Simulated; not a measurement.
**SiC: symmetry broken, then relaxed**

Method: DFT LDA, scalar-relativistic, plane waves, PAW.

### Step 1. The starting structure

Symmetry: P6_3mc, No. 186, hexagonal system. The conventional cell has a = 3.056 Å, b = 3.056 Å, c = 5.016 Å, α = 90.00°, β = 90.00°, γ = 120.00°. Si (site symmetry 3m) has 4 C at 1.87 to 1.89 Å as nearest neighbours. C (site symmetry 3m) has 4 Si at 1.87 to 1.89 Å as nearest neighbours.

Coordinates:

```xyz
4
Lattice="3.0563 0.0000 0.0000 -1.5282 2.6469 0.0000 0.0000 0.0000 5.0163" Properties=species:S:1:pos:R:3 pbc="T T T"
Si    0.0000    1.7646    0.0231
Si    1.5282    0.8823    2.5312
C     0.0000    1.7646    1.9082
C     1.5282    0.8823    4.4164
```

This cell was relaxed beforehand with the same method: volume 10.15 Å³/atom, gap on the mesh 2.13 eV.

### Step 2. The reference cell

Reference values: F = -1704.3927 eV; pressure -0.01 GPa; largest force 0.002 eV/Å; gap on the mesh 2.13 eV. It was computed beforehand with the settings of the runs below.

### Step 3. Breaking the symmetry

Cell sheared at random, sigma 0.06, atoms nudged by 0.01 Å. Displacements in the unstrained cell:

| atom | ux (Å) | uy (Å) | uz (Å) |
| --- | --- | --- | --- |
| Si1 | -0.011 | -0.002 | -0.004 |
| Si2 | 0.011 | -0.018 | -0.009 |
| C3 | -0.002 | 0.018 | 0.010 |
| C4 | 0.002 | 0.001 | 0.003 |

Strain (xx, yy, zz, yz, xz, xy; engineering shear): (0.0695, -0.0400, -0.0295, -0.0440, 0.0500, -0.0361).

### Step 4. Single point of the disturbed structure

File input.yaml:

```yaml
crystal:
  lattice:
    - [3.2687330488, -0.0551128124, 0.0763940364]
    - [-1.68209562, 2.5684676422, -0.0964004148]
    - [0.1253846932, -0.1103069211, 4.8684790701]
  atoms:
    - { symbol: Si, position: [0.3293462399, 0.6660878894, 0.0038349834] }
    - { symbol: Si, position: [0.6669247813, 0.3266556376, 0.5027591395] }
    - { symbol: C, position: [0.3361066418, 0.6735696735, 0.3824364538] }
    - { symbol: C, position: [0.667622337, 0.3336867995, 0.8809694233] }
basis:
  ecutwfc: 420
kpoints:
  mp_grid: { grid: [9, 9, 4] }
hamiltonian:
  xc: lda
scf:
  occupations: { method: gaussian, width: 0.05 }
output:
  forces: true
  stress: true
  eigenvalues: true
```

On the command line:

```bash
$ dft run input.yaml --threads 4 --pin off --max-ram 2560MiB --backend cpu --events-out ev --progress --plain --runs-dir out
```

What time and memory should one allow on 4 threads of Intel Xeon at 2.30GHz, shared host?

About 1.8 s, with a peak of 0.47 GiB.
